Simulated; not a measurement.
# GeH3 (doublet): trial inputs and their diagnosis

3 inputs are run for GeH3 (doublet) as typed; the log has to tell whether the result can be used and what must change.

Computed with an electronic-structure code, Gaussian basis. Level: the settings change from run to run.

23 further runs of the same task are left out: 2 for a known fault of the program, 10 that didn't finish, 11 set aside as unsound or not needed.

## 1. The system

The geometry is a PBE0/def2-TZVP stationary point (not a proven minimum). No spin-orbit coupling is included. The filled d shell of Ge may be among the frozen orbitals whatever the setting's name suggests; the logs give the count.

4 atoms, charge 0, spin multiplicity 2.

Atoms are counted from 1 here; the program's logs count them from 0.

Bond lengths: Ge1–H2 1.539 Å, Ge1–H3 1.539 Å, Ge1–H4 1.539 Å. Angles: H2–Ge1–H3 111.2°, H2–Ge1–H4 111.2°, H3–Ge1–H4 111.2°.

## 2. Input 1

File in.yaml:

```yaml
crystal:
  periodic: [false, false, false]
  atoms:
    - {symbol: Ge, position_ang: [0.000034, -0.000003, -0.018730]}
    - {symbol: H, position_ang: [1.465006, 0.016889, 0.452573]}
    - {symbol: H, position_ang: [-0.748285, 1.261093, 0.448403]}
    - {symbol: H, position_ang: [-0.719150, -1.277779, 0.448837]}
basis:
  gaussian: {orbitals: "6-31G*"}
magnetization: {spin_polarized: false, initial_magnetization: 1}
correlation: {method: sc_nevpt2, electrons: outside_noble_gas, active_space: {window: {electrons: 3, orbitals: 3}, places: [1, 2]}}
```

Launch:

```console
$ dft run in.yaml --threads 1 --pin off --events-out ev --progress --plain --max-ram 2393MiB
```

The program printed:

```text
Error: invalid value for `correlation.active_space`: name one of window, places and ras
```

It took 0.07 s on 1 thread of Intel Xeon at 2.50GHz, shared host.

What is wrong: The run was refused. The active space is defined twice. Cure: keep one definition.

## 3. Input 2

File in.yaml:

```yaml
crystal:
  periodic: [false, false, false]
  atoms:
    - {symbol: Ge, position_ang: [0.000034, -0.000003, -0.018730]}
    - {symbol: H, position_ang: [1.465006, 0.016889, 0.452573]}
    - {symbol: H, position_ang: [-0.748285, 1.261093, 0.448403]}
    - {symbol: H, position_ang: [-0.719150, -1.277779, 0.448837]}
basis:
  gaussian: {orbitals: cc-pVDZ}
magnetization: {spin_polarized: true, initial_magnetization: 7}
correlation: {method: ccsd, electrons: all}
```

The command is unchanged.

The program printed (excerpt; [...] marks lines left out):

```text
Functional definition: HF
  name "HF"
  cite "Fock, Z. Phys. 61, 126 (1930) doi:10.1007/BF01340294"
  parent pbe
[...]
455 factors; integrals over basis functions are off by at most 1.0e-3 eV
[...]
a density is far from that of the atoms, so the factors are made again for it
485 factors; integrals over basis functions are off by at most 9.6e-4 eV
[...]
mean field -56494.55218405 eV, -2076.1364993810 hartree, gradient 2.5e-6 eV, S^2 15.751611; 1 other end points of the search recorded, 0 dependent functions left out
reference -56494.55218405 eV, -2076.1364993810 hartree; 21, 14 occupied and 21, 28 virtual orbitals, 485 factors
second order -1.29692813 eV of doubles, -0.00000000 eV of singles
cycle   1  -1.41056930 eV  change   -1.1e-1 eV  update   3.5e-2
[...]
cycle   7  -1.49057586 eV  change   -1.7e-6 eV  update   1.8e-5
Total energy: -56496.04275991 eV, -2076.1912770335 hartree
```

Run time: 4.7 s. Hardware: 1 thread of Intel Xeon at 2.50GHz, shared host.

What is wrong: The run converged, which proves nothing about the input. Far too many unpaired electrons are asked for. Its energy belongs to the state of multiplicity 8, not to the doublet that was meant. Cure: set initial_magnetization to that of the wanted state.

## 4. Input 3

File in.yaml:

```yaml
crystal:
  periodic: [false, false, false]
  atoms:
    - {symbol: Ge, position_ang: [0.000034, -0.000003, -0.018730]}
    - {symbol: H, position_ang: [1.465006, 0.016889, 0.452573]}
    - {symbol: H, position_ang: [-0.748285, 1.261093, 0.448403]}
    - {symbol: H, position_ang: [-0.719150, -1.277779, 0.448837]}
basis:
  gaussian: {orbitals: 6-31G}
magnetization: {spin_polarized: false, initial_magnetization: 1}
correlation: {method: fic_mrcisd_q, electrons: outside_noble_gas, active_space: {window: {electrons: 3, orbitals: 3}, states: [{multiplicity: 2, weights: [1, 1]}], root: 2}}
scf: {lower_state_search: off}
```

Same command.

The program printed:

```text
Error: the active space averages no state 2, counted from zero
```

It took 0.03 s on 1 thread of Intel Xeon at 2.50GHz, shared host.

**Diagnosis.** The run was refused. The root asked for lies beyond the states averaged. Cure: average more states or name a lower root.

## 5. Summary

```tsv
input	level	ended	cause	time
1	NEVPT2(3,3)/6-31G*	refused	the active space is defined twice	0.07 s
2	CCSD on UHF/cc-pVDZ	converged	far too many unpaired electrons are asked for	4.7 s
3	MRCISD+Q(3,3)/6-31G	refused	the root asked for lies beyond the states averaged	0.03 s
```

2 refused, 1 converged. The input that converges on a wrong geometry or spin is the dangerous one: no error points at it, so geometry and ⟨S²⟩ have to be checked.
